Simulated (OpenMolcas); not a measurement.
# Tm²⁺ among point charges: CASSCF and CASPT2 levels and susceptibility

How does a field of 6 point charges split the states of Tm²⁺, and what χT follows?

Method: state-averaged CASSCF and CASPT2, spin-orbit coupling by RASSI with atomic mean-field integrals. Code: OpenMolcas 26.06.

## 1. Starting point

* Species: Tm²⁺ (thulium, Z = 69, 67 electrons)
* Basis: ANO-RCC-VDZP [7s6p4d2f1g], 68 functions
* Scalar Hamiltonian: DKH2, point nucleus
* Inactive shells: 1s 2s 2p 3s 3p 3d 4s 4p 4d 5s 5p
* Active space: 13 electrons in 7 orbitals (4f)
* Some configurations of this space: 4f¹³
* Orbitals: optimised for the highest spin of each parity, averaged over all roots

Outer shells as boxes (Hund's rule):

4f13
```
4f [↑↓][↑↓][↑↓][↑↓][↑↓][↑↓][↑ ]
```

The ion sits among 6 point charges of -0.5 e arranged as a trigonal antiprism (D3d), 2.65 Å from the ion, with a polar angle of 53.6° against the regular 54.74°.

Each step is its own input file, run in one work folder so that later steps find the files of earlier ones. Labels, J, g values, rates, χT and fits are worked out afterwards by a script from the matrices that RASSI stores. The input lists half of the charges; inversion (Group=XYZ) makes the rest.

## 2. GATEWAY and SEWARD: basis and integrals

a.inp

```
&GATEWAY
Coord
1

Tm 0.0 0.0 0.0
Basis=ANO-RCC-VDZP
Group=XYZ
NoMove
AngMom=0.0 0.0 0.0
AMFI
XField
3 Angstrom 0
0.000000 2.134091 1.571037 -0.500000
1.848177 -1.067045 1.571037 -0.500000
1.848177 1.067045 -1.571037 -0.500000
&SEWARD
```

Launch:

```sh
$ OMP_NUM_THREADS=1 MOLCAS_MEM=2252 MOLCAS_PROJECT=a pymolcas a.inp > a.log
```

Standard output:

```text
Basis set label: TM.ANO-RCC...7S6P4D2F1G.

      Electronic valence basis set:
      ------------------
      Associated Effective Charge  69.000000 au
      Associated Actual Charge     69.000000 au
      Nuclear Model: Point charge

      Shell  nPrim  nBasis  Cartesian Spherical Contaminant
         s      25       7        X
         p      22       6        X
         d      15       4                 X
         f      11       2                 X
         g       4       1                 X
                  Relativistic Douglas-Kroll-Hess integrals:
                    - DKH order of Hamiltonian: 2
                    - DKH order of Properties : 0
                  Atomic mean-field integrals
```

## 3. Reference wave functions, doublets of odd parity, 7 roots

a.inp

```
&RASSCF
FileOrb=start.orb
Symmetry=2
Spin=2
nActEl=13 0 0
Inactive=15 12
Ras2=0 7
CIRoot=7 7 1
SDav=7
CIMx=300
Iter=120 100
PrWF=0.3
OrbListing=Nothing
MaxOrb=0
>>> COPY $Project.JobIph JOB001
```

start.orb holds the contracted functions of the basis, ordered by shell, or the orbitals of the step before.

Standard output, cut to the lines that bear on the results:

```text
[...]
      Number of active orbitals                  7
[...]
      Spin quantum number                      0.5
[...]
      Active orbitals                            0   7
[...]
      Number of CSFs                             7
      Number of root(s) required                 7
[...]
      Convergence after 10 iterations
[...]
      Natural orbitals and occupation numbers for root  1
      sym 2:   2.000000   1.000000   2.000000   2.000000   2.000000   2.000000   2.000000
      Natural orbitals and occupation numbers for root  2
      sym 2:   1.000000   2.000000   2.000000   2.000000   2.000000   2.000000   2.000000
      Natural orbitals and occupation numbers for root  3
      sym 2:   2.000000   2.000000   2.000000   1.000000   2.000000   2.000000   2.000000
::    RASSCF root number  1 Total energy: -13555.29643424
::    RASSCF root number  2 Total energy: -13555.29643424
::    RASSCF root number  3 Total energy: -13555.29640199
::    RASSCF root number  4 Total energy: -13555.29621128
::    RASSCF root number  5 Total energy: -13555.29621128
::    RASSCF root number  6 Total energy: -13555.29598949
::    RASSCF root number  7 Total energy: -13555.29584907
```

## 4. RASSI: spin-orbit coupling between the states

a.inp

```
&RASSI
NrOfJobIphs=1 7
1 2 3 4 5 6 7
IphNames
JOB001
EJob
SpinOrbit
DIPRint=1.0
SOCoupling=1000.0
Subsets=2
Property=9
'ANGMOM' 1 'ANGMOM' 2 'ANGMOM' 3 'MLTPL  1' 1 'MLTPL  1' 2 'MLTPL  1' 3
'AMFI' 1 'AMFI' 2 'AMFI' 3
SOProperty=3
'ANGMOM' 1 'ANGMOM' 2 'ANGMOM' 3
```

Standard output, cut to the lines that bear on the results:

```text
SPIN-FREE ENERGIES:
  (Shifted by EMIN (a.u.) =     -13555.2964342432)
 SF State       Relative EMIN(au)   Rel lowest level(eV)    D:o, cm**(-1)      L_eff
     1             0.0000000000        0.0000000000              0.0000         3.0
     2             0.0000000000        0.0000000000              0.0000         3.0
     3             0.0000322527        0.0008776414              7.0787         3.0
     4             0.0002229638        0.0060671530             48.9349         3.0
     5             0.0002229647        0.0060671798             48.9351         3.0
     6             0.0004447492        0.0121022417             97.6112         3.0
     7             0.0005851770        0.0159234765            128.4315         3.0
     Dipole printing threshold changed to   1.00000000E+00
Eigenvalues of complex Hamiltonian:
   -----------------------------------
  (Shifted by EMIN (a.u.) =     -13555.2964342432)
 SO State       Relative EMIN(au)   Rel lowest level(eV)    D:o, cm**(-1)     J-value
     1            -0.0172524719        0.0000000000              0.0000         3.0
     2            -0.0172524719        0.0000000000              0.0000         3.0
     3            -0.0171296061        0.0033433490             26.9659         3.2
     4            -0.0171296061        0.0033433490             26.9659         3.2
     5            -0.0170355987        0.0059014214             47.5982         2.8
     6            -0.0170355987        0.0059014214             47.5982         2.8
     7            -0.0167559399        0.0135113230            108.9762         2.0
     8            -0.0167559399        0.0135113230            108.9762         2.0
     9             0.0231086656        1.0982825030           8858.2458         2.1
    10             0.0231086656        1.0982825030           8858.2458         2.1
    11             0.0231220087        1.0986455851           8861.1742         2.2
[...]
```

These steps: 2.5 s of run time, 1 thread, shared host.

Spin-free states, with their symmetry labels:

| state | degeneracy | E (cm-1) | free-ion L (%) |
| --- | --- | --- | --- |
| 2E | 2 | 0 | F (100) |
| 2A2 | 1 | 7 | F (100) |
| 2E | 2 | 49 | F (100) |
| 2A1 | 1 | 98 | F (100) |
| 2A2 | 1 | 128 | F (100) |

With spin-orbit coupling:

```csv
E (cm-1),Degeneracy,Label,2S+1,J,abs mJ (%),g
0.0,2,E1/2,2,3.50,5/2 (52),2.09 2.94 2.94
27.0,2,E3/2,2,3.50,3/2 (100),0.00 0.00 3.43
47.6,2,E1/2,2,3.50,5/2 (46),0.12 0.12 0.96
109.0,2,E1/2,2,3.50,7/2 (79),1.52 1.52 6.48
8858,2,E3/2,2,2.50,3/2 (100),0.00 0.00 2.57
8861,2,E1/2,2,2.50,1/2 (80),0.18 2.05 2.05
8933,2,E1/2,2,2.50,5/2 (80),0.52 0.52 3.24
```

Principal g values are given for doublets only; a zero marks a field direction without first-order Zeeman splitting.

Powder χT (cm³ K/mol): 0.83 at 2 K, 1.06 at 5 K, 1.43 at 10 K, 1.94 at 20 K, 2.39 at 50 K, 2.52 at 100 K, 2.55 at 150 K, 2.56 at 200 K, 2.57 at 250 K, 2.57 at 300 K.

## 5. CASPT2: IPEA 0.25, imaginary shift 0.1 (closed shells correlated: 5s 5p)

a.inp

```
>>> COPY JOB001 $Project.JobIph
&CASPT2
Multistate=7 1 2 3 4 5 6 7
NoMult
Frozen=14 9
IPEA=0.25
Imaginary=0.1
MaxIter=60
WThr=0.0 0.3 0.05
PrWF=0.5
NoMix
```

Launch:

```sh
$ OMP_NUM_THREADS=1 MOLCAS_MEM=2252 MOLCAS_PROJECT=a pymolcas a.inp > a.log
```

Standard output:

```text
Orbital specifications:
      -----------------------

      Symmetry species                           1   2
                                                ag  au
      Frozen orbitals                           14   9
      Inactive orbitals                          1   3
      Active orbitals                            0   7
      Secondary orbitals                        21  13
      Deleted orbitals                           0   0
      Number of basis functions                 36  32
Type of calculation                        SS-CASPT2
      Fock operator                              state-specific
      IPEA shift                                 0.25
      Real shift                                 0.00
      Imaginary shift                            0.10
      The input orbitals will be transformed to quasi-canonical
Reference energy:      -13555.2964342432
      E2 (Non-variational):      -1.0156735480
      Shift correction:          -0.0003243904
      E2 (Variational):          -1.0159979384
      Total energy:          -13556.3124321816
      Residual norm:              0.0000007657
      Reference weight:           0.86307
      Contributions to the CASPT2 correlation energy
      Active & Virtual Only:         -0.5625118351
      One Inactive Excited:          -0.3084071802
      Two Inactive Excited:          -0.1447545326
Reference energy:      -13555.2964342429
      E2 (Non-variational):      -1.0156679102
      Shift correction:          -0.0003249497
      E2 (Variational):          -1.0159928599
      Total energy:          -13556.3124271028
      Residual norm:              0.0000008070
      Reference weight:           0.86307
      Contributions to the CASPT2 correlation energy
      Active & Virtual Only:         -0.5625106465
      One Inactive Excited:          -0.3084050741
      Two Inactive Excited:          -0.1447521896
::    CASPT2 Root  1     Total energy: -13556.31243218
::    CASPT2 Root  2     Total energy: -13556.31242710
::    CASPT2 Root  3     Total energy: -13556.31218334
::    CASPT2 Root  4     Total energy: -13556.31228054
::    CASPT2 Root  5     Total energy: -13556.31228979
::    CASPT2 Root  6     Total energy: -13556.31197413
::    CASPT2 Root  7     Total energy: -13556.31158784
```

This run: 1.5 s of run time, 1 thread, shared host.

SS-CASPT2: lowest energy less the reference's lowest, -1.0160 hartree; reference weights 0.863.

States without spin-orbit coupling:

| state | degeneracy | E (cm-1) | free-ion L (%) |
| --- | --- | --- | --- |
| 2E | 2 | 0 | F (100) |
| 2E | 2 | 32 | F (100) |
| 2A2 | 1 | 54 | F (100) |
| 2A1 | 1 | 100 | F (100) |
| 2A2 | 1 | 185 | F (100) |

With spin-orbit coupling:

```json
{"E (cm-1)": "0", "Degeneracy": "2", "Label": "E1/2", "2S+1": "2", "J": "3.50", "abs mJ (%)": "5/2 (80)", "g": "1.25 1.25 4.33"}
{"E (cm-1)": "4", "Degeneracy": "2", "Label": "E3/2", "2S+1": "2", "J": "3.50", "abs mJ (%)": "3/2 (100)", "g": "0.00 0.00 3.43"}
{"E (cm-1)": "42", "Degeneracy": "2", "Label": "E1/2", "2S+1": "2", "J": "3.50", "abs mJ (%)": "1/2 (62)", "g": "1.29 1.72 1.72"}
{"E (cm-1)": "130", "Degeneracy": "2", "Label": "E1/2", "2S+1": "2", "J": "3.50", "abs mJ (%)": "7/2 (80)", "g": "1.60 1.60 6.46"}
{"E (cm-1)": "8840", "Degeneracy": "2", "Label": "E3/2", "2S+1": "2", "J": "2.50", "abs mJ (%)": "3/2 (100)", "g": "0.00 0.00 2.57"}
{"E (cm-1)": "8860", "Degeneracy": "2", "Label": "E1/2", "2S+1": "2", "J": "2.50", "abs mJ (%)": "1/2 (83)", "g": "0.01 2.14 2.14"}
{"E (cm-1)": "8940", "Degeneracy": "2", "Label": "E1/2", "2S+1": "2", "J": "2.50", "abs mJ (%)": "5/2 (83)", "g": "0.42 0.42 3.42"}
```

Powder χT (cm³ K/mol): 1.37 at 2 K, 1.68 at 5 K, 1.86 at 10 K, 2.09 at 20 K, 2.37 at 50 K, 2.50 at 100 K, 2.53 at 150 K, 2.55 at 200 K, 2.56 at 250 K, 2.56 at 300 K.

## 6. The methods side by side

A. CASSCF
B. SS-CASPT2, IPEA 0.25, imaginary shift 0.1 (closed shells correlated: 5s 5p)

| method | ground state | first state of that spin (cm-1) | first gap with spin-orbit (cm-1) | χT at 300 K |
| --- | --- | --- | --- | --- |
| A | 2E | 2A2 7.079 | 27.0 | 2.57 |
| B | 2E | 2E 31.71 | 3.8 | 2.56 |

## 7. Results

```
                                            quantity                                                                        value
                                              method  SS-CASPT2, IPEA 0.25, imaginary shift 0.1 (closed shells correlated: 5s 5p)
                              spin-free ground state                                               2E, 2-fold in its orbital part
first state of the same spin within the active space                                                              2E at 31.7 cm⁻¹
                                        lowest level                                            2-fold E1/2, g = 1.25, 1.25, 4.33
                                          next level                                                                     3.8 cm⁻¹
                                         χT at 300 K                                                               2.56 cm³ K/mol
                           effective moment at 300 K                                                                      4.53 μB
```

Cost by method:

| method | time of its own steps | time with the reference |
| --- | --- | --- |
| A. CASSCF | 2.5 s | 2.5 s |
| B. SS-CASPT2, IPEA 0.25, imaginary shift 0.1, +5s 5p | 1.5 s | 4 s |

Times are of one thread on a shared host.

The spin-free ground state (2E) comes to 100 % from free-ion F terms and keeps the highest spin of the shell. Point charges carry no covalency, so the field is a model and not that of real ligands.

Of two timed runs behind this, the shorter needed 1.5 s of wall time and the longer 2.5 s, on one thread (processor not recorded).
